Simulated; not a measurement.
# GaGe3: single points about a listed cell

Aim: see how energy, forces, stress and gap of GaGe3 answer to further strains and shifts, swapped elements. Nothing is relaxed unless a step says so.

Computed with an electronic-structure code (DFT PBEsol, scalar-relativistic, plane waves, PAW, unless a step's input says otherwise).

1 further run of the same task is left out (it didn't finish).

## Step 1: The system as given

Symmetry: Fm-3m, No. 225, cubic system. Conventional cell: a = 6.774 Å, b = 6.774 Å, c = 6.774 Å, α = 90.00°, β = 90.00°, γ = 90.00°. Around Ga (site symmetry m-3m) lie 8 Ge at 2.93 Å. Ge (site symmetry -43m) has 4 Ga at 2.93 Å and 4 Ge at 2.93 Å as nearest neighbours. Ge (site symmetry m-3m) has 8 Ge at 2.93 Å as nearest neighbours.

Coordinates:

```xyz
4
Lattice="0.0000 3.3872 3.3872 3.3872 0.0000 3.3872 3.3872 3.3872 0.0000" Properties=species:S:1:pos:R:3 pbc="T T T"
Ga    0.0000    0.0000    0.0000
Ge    1.6936    1.6936    1.6936
Ge    5.0808    5.0808    5.0808
Ge    3.3872    3.3872    3.3872
```

The structure comes from the Materials Project (structure only).

## Step 2: Substitution of an element, cell strained: Ge → Si, first probe

Against the listed cell: Si takes all sites of Ge, and lengths are scaled by 0.966 as a first guess of the size; strain xx, yy, zz, yz, xz, xy = -2.2, -2.2, -2.2, +0.0, +0.0, +0.0 %.

input.yaml reads:

```yaml
crystal:
  lattice:
    - [0.0, 3.1996746574, 3.1996746574]
    - [3.1996746574, 0.0, 3.1996746574]
    - [3.1996746574, 3.1996746574, 0.0]
  atoms:
    - { symbol: Ga, position: [0.0, 0.0, 0.0] }
    - { symbol: Si, position: [0.25, 0.25, 0.25] }
    - { symbol: Si, position: [0.75, 0.75, 0.75] }
    - { symbol: Si, position: [0.5, 0.5, 0.5] }
basis:
  ecutwfc: 420
kpoints:
  mp_grid: { grid: [6, 6, 6] }
hamiltonian:
  xc: pbesol
scf:
  occupations: { method: gaussian, width: 0.1 }
output:
  forces: true
  stress: true
  eigenvalues: true
```

Command:

```sh
$ dft run input.yaml --threads 1 --pin off --max-ram 1331MiB --backend cpu --events-out ev --progress --plain --runs-dir out
```

What it wrote:

```text
Warning: RAYON_NUM_THREADS=1 ignored (pool sized by the plan → 1); use --threads N
Engine: dft, x86_64-unknown-linux-gnu
Pseudopotentials: kind: paw
Pseudopotential: Ga, paw, valence charge 13, recommended cutoff 420 eV (normal), Ga.paw
Pseudopotential: Si, paw, valence charge 4, recommended cutoff 420 eV (normal), Si.paw
Functional definition: PBEsol
  exchange = pbesol_x
  correlation = pbesol_c
Crystal: 4 atoms, lattice volume = 65.516 Å³
Basis set: ecut = 420 eV, 1243 PW (Γ), exchange–correlation on 64×64×64 points (8 copies of the dense FFT grid, shifted against one another)
Bands: 17, of which v1, the nominal top of the filled ones, is band 13 counted from 1 (12 counted from 0)
Symmetry: 48 space group operations
Space group: Fm-3m (ITA 225), of the structure as read, at distance tolerance 4.0e-5 Å
k-points: 16 of 216
Non-local potential: Ga, projectors of the file, l = 0: 2, l = 1: 2, l = 2: 3, l = 3: 1
Non-local potential: Si, projectors of the file, l = 0: 2, l = 1: 2, l = 2: 2
PAW form: soft (Blöchl's): semilocal exchange-correlation on the pseudo side does not see the compensation charge
PAW frozen core: Ga, regenerated for the run's functional, and the local potential with it (the file was generated under x = pbe(κ = 0.804, μ = 0.2195149727645171), c = pbe(β = 0.06672455060314922))
PAW frozen core: Si, regenerated for the run's functional, and the local potential with it (the file was generated under x = pbe(κ = 0.804, μ = 0.2195149727645171), c = pbe(β = 0.06672455060314922))
PAW one-centre angular grid: Ga, 590 points (default); XC on 64 Gauss nodes
PAW one-centre angular grid: Si, 110 points (default); XC on 64 Gauss nodes
Initial density: superposition of atomic densities (neutral atoms: chi_scale 0, normalization atom), corrected by the library's trained network
Initial wavefunctions: pseudopotential atomic-orbital guess
Functional: x = pbesol(κ = 0.804, μ = 0.12345679012345678), c = pbesol(β = 0.046)
SCF iter   1: F=—  HF=-5605.940858 eV  |F-HF|=—  |Δ(HF+E_count)|=         —  Δρ=2.44e-3  dr2=7.43e-3  ethr=1.77e-3  ⟨swp⟩=6.3  Hψ=3192  notcnv=0
automatic band count: the SCF goes on with 21 bands, as 17 were too few: the levels above may hold too much charge
preconditioner: auto → Kerker (q_TF=auto, 2.324 Å⁻¹)  [metal: Δε(μ)=0.110 eV  Ē_g=13.328 eV  σ=0.100 eV  W_gap=0.47  n_scr=14 (ndim 8)  ℏωp=22.9 eV  f_vac=0.000  D(μ)=4.47/eV (n_scr^D=58)]
SCF iter   2: F=—  HF=-5605.938899 eV  |F-HF|=—  |Δ(HF+E_count)|=   1.96e-3  Δρ=1.46e-3  dr2=2.43e-3  ethr=2.97e-5  ⟨swp⟩=1.0  Hψ=464  notcnv=0  defer=2
SCF iter   3: F=—  HF=-5605.938136 eV  |F-HF|=—  |Δ(HF+E_count)|=   7.63e-4  Δρ=3.49e-4  dr2=5.10e-5  ethr=9.72e-6  ⟨swp⟩=3.0  Hψ=512  notcnv=0  defer=2
SCF iter   4: F=—  HF=-5605.938124 eV  |F-HF|=—  |Δ(HF+E_count)|=   1.23e-5  Δρ=1.55e-4  dr2=1.12e-5  ethr=2.04e-7  ⟨swp⟩=2.0  Hψ=485  notcnv=0  defer=2
SCF iter   5: F=—  HF=-5605.938098 eV  |F-HF|=—  |Δ(HF+E_count)|=   2.51e-5  Δρ=5.19e-5  dr2=9.54e-7  ethr=4.47e-8  ⟨swp⟩=2.0  Hψ=475  notcnv=0  defer=2
SCF iter   6: F=-5605.938098 eV  HF=-5605.938098 eV  |F-HF|=1.41e-9  |Δ(HF+E_count)|=   2.56e-7  Δρ=4.01e-6  dr2=7.15e-9  ethr=4.00e-10  ⟨swp⟩=6.4  Hψ=1588  notcnv=0
SCF 1 converged in 6 iterations: F = -5605.938098 eV  dr2 = 7.15e-9
SCF converged after 6 iterations
Free energy (F): -5605.938098 eV
Harris-Foulkes:  -5605.938098 eV  (|F-HF|=1.41e-9)
Internal energy: -5605.915439 eV  (E = F + TS)
E sigma→0 (E₀):  -5605.926769 eV
Entropy (-TS):   -0.022659 eV (-5.665 meV/atom)
Fermi energy:    9.558519 eV
--- Per-component energies (eV) ---
  E_band       = 15.166033
  E_kinetic    = 232.318415
  E_local      = -2160.325710  (includes V_loc(G=0)·N_el)
  E_nonlocal   = 500.264907
  E_hartree    = 1027.332532
  E_xc         = -233.415671
  E_vxc        = -199.359354  (∫ρ·V_xc dr)
  E_paw        = -3441.528536  (= ΣΔE_a)
  E_vpaw       = -412.397537  (= ΣTr[D̂ρ^β])
  E_aug_tail   = -0.000037  (compensation charges beyond the density's cutoff)
  E_ewald      = -1531.518999
  E_core_change = 0.957660  (= ΣΔE_core)
  E_smearing   = -0.022659  (= −TS)
  E_closure    = 0.000000  (closes the sum)
  Σ components = -5605.938098   (vs F -5605.938098, Δ=0.00e0)
--- Forces (eV/Å), atoms counted from 1 ---
  atom   1  Ga    -0.00000000     0.00000000     0.00000000
  atom   2  Si     0.00000000     0.00000000     0.00000000
  atom   3  Si     0.00000000     0.00000000    -0.00000000
  atom   4  Si    -0.00000000     0.00000000     0.00000000
  max |Σ_I F_I| component: 1.39e-17 eV/Å
--- Stress (GPa, compression-positive) ---
       -6.255342       0.000000      -0.000000
        0.000000      -6.255342      -0.000000
        0.000000       0.000000      -6.255342
  P = ⅓ Tr σ = -6.2553 GPa (-62.553 kbar)
--- Band table (eV; the first three rows and the last of 16) ---
  k-point 0: bands = ["-5.2313", "-5.2313", "-5.2313", "-5.1899", "-5.1899", "-3.4117", "5.6298", "6.5556", "7.4899", "7.4899", "7.4899", "7.6043", "7.6043", "7.6043", "9.7704", "9.7704", "9.7704", "10.5021", "12.9392", "12.9392", "20.5867"]
  k-point 1: bands = ["-5.2339", "-5.2286", "-5.2286", "-5.1904", "-5.1904", "-3.1139", "3.9020", "5.5218", "6.6881", "6.6881", "7.8193", "8.2526", "8.4802", "8.4802", "9.3368", "9.3368", "10.8780", "12.7365", "14.4044", "14.4044", "18.2414"]
  k-point 2: bands = ["-5.2407", "-5.2241", "-5.2241", "-5.1904", "-5.1904", "-2.2206", "1.3537", "5.1928", "6.3704", "6.3704", "6.7306", "7.4902", "7.4902", "9.8700", "11.0873", "11.0873", "14.5034", "14.9382", "16.2305", "16.4302", "16.4302"]
  k-point 15: bands = ["-5.2444", "-5.2218", "-5.2093", "-5.2080", "-5.1864", "0.4072", "0.6239", "1.5971", "2.0196", "6.3130", "6.6162", "9.5776", "10.0014", "12.8495", "13.5415", "13.8270", "14.3407", "15.6613", "15.7015", "16.5041", "16.7035"]
```

Run time: 1.3 s. Hardware: 1 thread of an x86-64 CPU, shared host; peak memory 0.36 GiB.

## Step 3: Substitution of an element, cell strained: Ge → Si

input.yaml: that of step 2 with these lines changed.

```diff
@@ -13,3 +13,3 @@
 kpoints:
-  mp_grid: { grid: [6, 6, 6] }
+  mp_grid: { grid: [12, 12, 12] }
 hamiltonian:
@@ -22 +22,2 @@
   eigenvalues: true
+  populations: true
```

Command:

```sh
$ dft run input.yaml --threads 1 --pin off --max-ram 1331MiB --backend cpu --events-out ev --progress --plain --runs-dir out
```

What it wrote:

```text
Warning: RAYON_NUM_THREADS=1 ignored (pool sized by the plan → 1); use --threads N
[... 7 set-up lines as earlier in the session ...]
Crystal: 4 atoms, lattice volume = 65.516 Å³
Basis set: ecut = 420 eV, 1243 PW (Γ), exchange–correlation on 64×64×64 points (8 copies of the dense FFT grid, shifted against one another)
Bands: 17, of which v1, the nominal top of the filled ones, is band 13 counted from 1 (12 counted from 0)
[... 2 set-up lines as earlier in the session ...]
k-points: 72 of 1728
[... 10 set-up lines as earlier in the session ...]
SCF iter   1: F=—  HF=-5606.088755 eV  |F-HF|=—  |Δ(HF+E_count)|=         —  Δρ=2.12e-3  dr2=5.33e-3  ethr=1.77e-3  ⟨swp⟩=6.4  Hψ=14596  notcnv=0  defer=1
automatic band count: the SCF goes on with 21 bands, as 17 were too few: the levels above may hold too much charge
preconditioner: auto → Kerker (q_TF=auto, 2.324 Å⁻¹)  [metal: Δε(μ)=0.026 eV  Ē_g=13.311 eV  σ=0.100 eV  W_gap=0.14  n_scr=14 (ndim 8)  ℏωp=22.9 eV  f_vac=0.000  D(μ)=2.94/eV (n_scr^D=26)]
SCF iter   2: F=—  HF=-5606.087266 eV  |F-HF|=—  |Δ(HF+E_count)|=   1.49e-3  Δρ=1.26e-3  dr2=1.73e-3  ethr=2.13e-5  ⟨swp⟩=1.0  Hψ=2088  notcnv=0  defer=6
SCF iter   3: F=—  HF=-5606.086759 eV  |F-HF|=—  |Δ(HF+E_count)|=   5.07e-4  Δρ=3.05e-4  dr2=4.21e-5  ethr=6.91e-6  ⟨swp⟩=2.9  Hψ=2285  notcnv=0  defer=6
SCF iter   4: F=—  HF=-5606.086755 eV  |F-HF|=—  |Δ(HF+E_count)|=   4.77e-6  Δρ=1.31e-4  dr2=7.03e-6  ethr=1.68e-7  ⟨swp⟩=2.0  Hψ=2216  notcnv=0  defer=6
SCF iter   5: F=—  HF=-5606.086735 eV  |F-HF|=—  |Δ(HF+E_count)|=   1.94e-5  Δρ=6.90e-5  dr2=1.58e-6  ethr=2.81e-8  ⟨swp⟩=2.0  Hψ=2215  notcnv=0  defer=6
SCF iter   6: F=-5606.086735 eV  HF=-5606.086735 eV  |F-HF|=4.55e-9  |Δ(HF+E_count)|=   4.94e-7  Δρ=4.44e-6  dr2=1.13e-8  ethr=4.00e-10  ⟨swp⟩=6.8  Hψ=7148  notcnv=0
SCF 1 converged in 6 iterations: F = -5606.086735 eV  dr2 = 1.13e-8
SCF converged after 6 iterations
Free energy (F): -5606.086735 eV
Harris-Foulkes:  -5606.086735 eV  (|F-HF|=4.55e-9)
Internal energy: -5606.071746 eV  (E = F + TS)
E sigma→0 (E₀):  -5606.079240 eV
Entropy (-TS):   -0.014989 eV (-3.747 meV/atom)
Fermi energy:    9.594925 eV
--- Per-component energies (eV) ---
  E_band       = 15.081629
  E_kinetic    = 232.251300
  E_local      = -2160.516794  (includes V_loc(G=0)·N_el)
  E_nonlocal   = 500.367882
  E_hartree    = 1027.215423
  E_xc         = -233.603442
  E_vxc        = -199.566346  (∫ρ·V_xc dr)
  E_paw        = -3441.224738  (= ΣΔE_a)
  E_vpaw       = -411.881955  (= ΣTr[D̂ρ^β])
  E_aug_tail   = -0.000037  (compensation charges beyond the density's cutoff)
  E_ewald      = -1531.518999
  E_core_change = 0.957660  (= ΣΔE_core)
  E_smearing   = -0.014989  (= −TS)
  E_closure    = -0.000000  (closes the sum)
  Σ components = -5606.086735   (vs F -5606.086735, Δ=0.00e0)
--- Forces (eV/Å), atoms counted from 1 ---
  atom   1  Ga    -0.00000000     0.00000000    -0.00000000
  atom   2  Si     0.00000000     0.00000000    -0.00000000
  atom   3  Si    -0.00000000    -0.00000000     0.00000000
  atom   4  Si     0.00000000    -0.00000000     0.00000000
  max |Σ_I F_I| component: 1.56e-31 eV/Å
--- Stress (GPa, compression-positive) ---
       -5.634265       0.000000      -0.000000
       -0.000000      -5.634265       0.000000
       -0.000000       0.000000      -5.634265
  P = ⅓ Tr σ = -5.6343 GPa (-56.343 kbar)
--- Band table (eV; the first three rows and the last of 72) ---
  k-point 0: bands = ["-5.2283", "-5.2283", "-5.2283", "-5.1869", "-5.1869", "-3.4093", "5.6363", "6.5601", "7.4925", "7.4925", "7.4925", "7.6068", "7.6068", "7.6068", "9.7721", "9.7721", "9.7721", "10.5062", "12.9397", "12.9397", "20.5923"]
  k-point 1: bands = ["-5.2289", "-5.2275", "-5.2275", "-5.1871", "-5.1871", "-3.3349", "5.1639", "5.9531", "7.0525", "7.0525", "7.3485", "8.1449", "8.1449", "8.8259", "9.2721", "9.5150", "9.5150", "11.4025", "13.3754", "13.3754", "19.7171"]
  k-point 2: bands = ["-5.2309", "-5.2256", "-5.2256", "-5.1875", "-5.1875", "-3.1114", "3.9055", "5.5268", "6.6904", "6.6904", "7.8238", "8.2550", "8.4837", "8.4837", "9.3373", "9.3373", "10.8818", "12.7393", "14.4055", "14.4055", "18.2461"]
  k-point 71: bands = ["-5.2305", "-5.2305", "-5.2063", "-5.2027", "-5.1852", "0.8476", "0.9120", "0.9120", "1.6049", "7.8784", "7.8784", "8.1903", "8.2846", "13.0073", "13.5896", "13.9503", "13.9503", "15.9505", "15.9505", "16.0781", "16.2407"]
--- Löwdin populations: 4 sites ---
  site symbol       q [e]
     0     Ga     13.2077
     1     Si      3.8440
     2     Si      3.8440
     3     Si      3.8546
  spilling = 0.009988 (of n_electrons = 25.000000)
```

Run time: 4 s. Hardware: 1 thread of an x86-64 CPU, shared host; peak memory 0.41 GiB.

Site by site:

```csv
atom,Löwdin electrons
Ga1,13.21
Si2,3.84
Si3,3.84
Si4,3.85
```

The Löwdin counts miss 0.25 of the 25 electrons, which the atomic orbitals do not span, so they are no charges.

## Step 4: A distortion that keeps the symmetry

The change: strain xx, yy, zz, yz, xz, xy = +2.0, +2.0, +2.0, +0.0, +0.0, +0.0 %.

input.yaml reads:

```yaml
crystal:
  lattice:
    - [0.0, 3.4561635918, 3.4561635918]
    - [3.4561635918, 0.0, 3.4561635918]
    - [3.4561635918, 3.4561635918, 0.0]
  atoms:
    - { symbol: Ga, position: [0.0, 0.0, 0.0] }
    - { symbol: Ge, position: [0.25, 0.25, 0.25] }
    - { symbol: Ge, position: [0.75, 0.75, 0.75] }
    - { symbol: Ge, position: [0.5, 0.5, 0.5] }
basis:
  ecutwfc: 420
kpoints:
  mp_grid: { grid: [12, 12, 12] }
hamiltonian:
  xc: pbesol
scf:
  occupations: { method: gaussian, width: 0.1 }
output:
  forces: true
  stress: true
  eigenvalues: true
```

Command:

```sh
$ dft run input.yaml --threads 1 --pin off --max-ram 1331MiB --backend cpu --events-out ev --progress --plain --runs-dir out
```

What it wrote:

```text
Warning: RAYON_NUM_THREADS=1 ignored (pool sized by the plan → 1); use --threads N
[... 3 set-up lines as earlier in the session ...]
Pseudopotential: Ge, paw, valence charge 14, recommended cutoff 420 eV (normal), Ge.paw
[... 3 set-up lines as earlier in the session ...]
Crystal: 4 atoms, lattice volume = 82.568 Å³
Basis set: ecut = 420 eV, 1639 PW (Γ), exchange–correlation on 72×72×72 points (8 copies of the dense FFT grid, shifted against one another)
Bands: 33, of which v1, the nominal top of the filled ones, is band 28 counted from 1 (27 counted from 0)
[... 1 set-up line as earlier in the session ...]
Space group: Fm-3m (ITA 225), of the structure as read, at distance tolerance 4.4e-5 Å
k-points: 72 of 1728
[... 1 set-up line as earlier in the session ...]
Non-local potential: Ge, projectors of the file, l = 0: 2, l = 1: 2, l = 2: 3, l = 3: 1
[... 2 set-up lines as earlier in the session ...]
PAW frozen core: Ge, regenerated for the run's functional, and the local potential with it (the file was generated under x = pbe(κ = 0.804, μ = 0.2195149727645171), c = pbe(β = 0.06672455060314922))
[... 1 set-up line as earlier in the session ...]
PAW one-centre angular grid: Ge, 590 points (default); XC on 64 Gauss nodes
[... 3 set-up lines as earlier in the session ...]
SCF iter   1: F=—  HF=-16502.621185 eV  |F-HF|=—  |Δ(HF+E_count)|=         —  Δρ=1.53e-3  dr2=1.82e-3  ethr=1.77e-3  ⟨swp⟩=5.7  Hψ=8733  notcnv=0
preconditioner: auto → Kerker (q_TF=auto, 2.550 Å⁻¹)  [metal: Δε(μ)=0.052 eV  Ē_g=20.021 eV  σ=0.100 eV  W_gap=0.27  n_scr=14 (ndim 8)  ℏωp=30.3 eV  f_vac=0.000  D(μ)=1.50/eV (n_scr^D=8)]
SCF iter   2: F=—  HF=-16502.618701 eV  |F-HF|=—  |Δ(HF+E_count)|=   2.48e-3  Δρ=7.27e-4  dr2=4.79e-4  ethr=3.31e-6  ⟨swp⟩=2.8  Hψ=5536  notcnv=0
SCF iter   3: F=—  HF=-16502.618604 eV  |F-HF|=—  |Δ(HF+E_count)|=   9.67e-5  Δρ=3.73e-4  dr2=1.63e-4  ethr=8.72e-7  ⟨swp⟩=3.0  Hψ=4651  notcnv=0
SCF iter   4: F=—  HF=-16502.618564 eV  |F-HF|=—  |Δ(HF+E_count)|=   4.05e-5  Δρ=1.34e-4  dr2=1.93e-5  ethr=2.96e-7  ⟨swp⟩=2.0  Hψ=3217  notcnv=0
SCF iter   5: F=—  HF=-16502.618550 eV  |F-HF|=—  |Δ(HF+E_count)|=   1.42e-5  Δρ=4.39e-5  dr2=1.23e-6  ethr=3.50e-8  ⟨swp⟩=2.3  Hψ=4329  notcnv=0
SCF iter   6: F=-16502.618550 eV  HF=-16502.618550 eV  |F-HF|=6.48e-8  |Δ(HF+E_count)|=   6.09e-7  Δρ=9.26e-6  dr2=4.14e-8  ethr=1.82e-10  ⟨swp⟩=4.9  Hψ=10535  notcnv=0
SCF 1 converged in 6 iterations: F = -16502.618550 eV  dr2 = 4.14e-8
SCF converged after 6 iterations
Free energy (F): -16502.618550 eV
Harris-Foulkes:  -16502.618550 eV  (|F-HF|=6.48e-8)
Internal energy: -16502.611162 eV  (E = F + TS)
E sigma→0 (E₀):  -16502.614856 eV
Entropy (-TS):   -0.007388 eV (-1.847 meV/atom)
Fermi energy:    9.346797 eV
--- Per-component energies (eV) ---
  E_band       = -446.478773
  E_kinetic    = 441.081907
  E_local      = -8452.480824  (includes V_loc(G=0)·N_el)
  E_nonlocal   = 1671.360392
  E_hartree    = 3732.405016
  E_xc         = -291.724354
  E_vxc        = -249.308392  (∫ρ·V_xc dr)
  E_paw        = -7870.715448  (= ΣΔE_a)
  E_vpaw       = -1321.934091  (= ΣTr[D̂ρ^β])
  E_aug_tail   = 0.001188  (compensation charges beyond the density's cutoff)
  E_ewald      = -5736.155825
  E_core_change = 3.616786  (= ΣΔE_core)
  E_smearing   = -0.007388  (= −TS)
  E_closure    = -0.000000  (closes the sum)
  Σ components = -16502.618550   (vs F -16502.618550, Δ=0.00e0)
--- Forces (eV/Å), atoms counted from 1 ---
  atom   1  Ga     0.00000000    -0.00000000    -0.00000000
  atom   2  Ge    -0.00000000     0.00000000     0.00000000
  atom   3  Ge     0.00000000     0.00000000     0.00000000
  atom   4  Ge     0.00000000    -0.00000000     0.00000000
  max |Σ_I F_I| component: 2.89e-18 eV/Å
--- Stress (GPa, compression-positive) ---
       -6.335212       0.000000       0.000000
       -0.000000      -6.335212       0.000000
        0.000000      -0.000000      -6.335212
  P = ⅓ Tr σ = -6.3352 GPa (-63.352 kbar)
--- Band table (eV; the first three rows and the last of 72) ---
  k-point 0: bands = ["-15.3334", "-15.3334", "-15.3218", "-15.3218", "-15.3218", "-15.3203", "-15.3203", "-15.3203", "-15.2886", "-15.2886", "-15.2400", "-15.2400", "-15.2371", "-15.2371", "-15.2371", "-5.3889", "-5.3889", "-5.3889", "-5.3685", "-5.3685", "-2.6912", "3.4525", "4.5432", "7.7567", "7.9089", "7.9089", "7.9089", "8.2034", "8.2034", "8.2034", "9.6278", "9.6278", "9.6278"]
  k-point 1: bands = ["-15.3325", "-15.3325", "-15.3256", "-15.3239", "-15.3239", "-15.3185", "-15.3185", "-15.3159", "-15.2893", "-15.2893", "-15.2402", "-15.2402", "-15.2377", "-15.2367", "-15.2367", "-5.3893", "-5.3886", "-5.3886", "-5.3686", "-5.3686", "-2.6280", "3.3337", "4.3750", "7.2145", "7.4968", "7.5884", "7.5884", "8.5755", "8.5755", "9.2165", "9.5286", "9.5286", "10.2245"]
  k-point 2: bands = ["-15.3300", "-15.3300", "-15.3286", "-15.3265", "-15.3265", "-15.3164", "-15.3164", "-15.3114", "-15.2913", "-15.2913", "-15.2411", "-15.2411", "-15.2393", "-15.2355", "-15.2355", "-5.3905", "-5.3878", "-5.3878", "-5.3688", "-5.3688", "-2.4389", "2.9237", "3.9888", "6.5491", "7.2618", "7.2618", "7.4806", "8.7162", "8.7162", "9.6755", "9.6755", "10.5291", "11.4813"]
  k-point 71: bands = ["-15.3331", "-15.3285", "-15.3285", "-15.3208", "-15.3187", "-15.3156", "-15.3156", "-15.3079", "-15.2971", "-15.2971", "-15.2473", "-15.2452", "-15.2377", "-15.2377", "-15.2274", "-5.3912", "-5.3912", "-5.3799", "-5.3745", "-5.3686", "0.7371", "0.7771", "0.7771", "2.4374", "7.5910", "7.5910", "7.9514", "8.1731", "12.6094", "12.7374", "13.3638", "13.3638", "14.8304"]
```

It took 5.3 s on 1 thread of an x86-64 CPU, shared host; peak memory 0.48 GiB.

## Step 5: All points side by side

| step | case | energy (meV/atom) | pressure (GPa) | largest force (eV/Å) | gap on the mesh (eV) |
| --- | --- | --- | --- | --- | --- |
| 3 | substitution of an element, cell strained: Ge → Si | n/a | -5.6 | 0.00 | 0.00 |
| 4 | a distortion that keeps the symmetry | +0.0 | -6.3 | 0.00 | 0.00 |

Energies are counted from step 4, with the smearing taken to zero. Other atoms or functionals have another zero of energy (n/a). A gap of 0.00 means none on the mesh at this level.
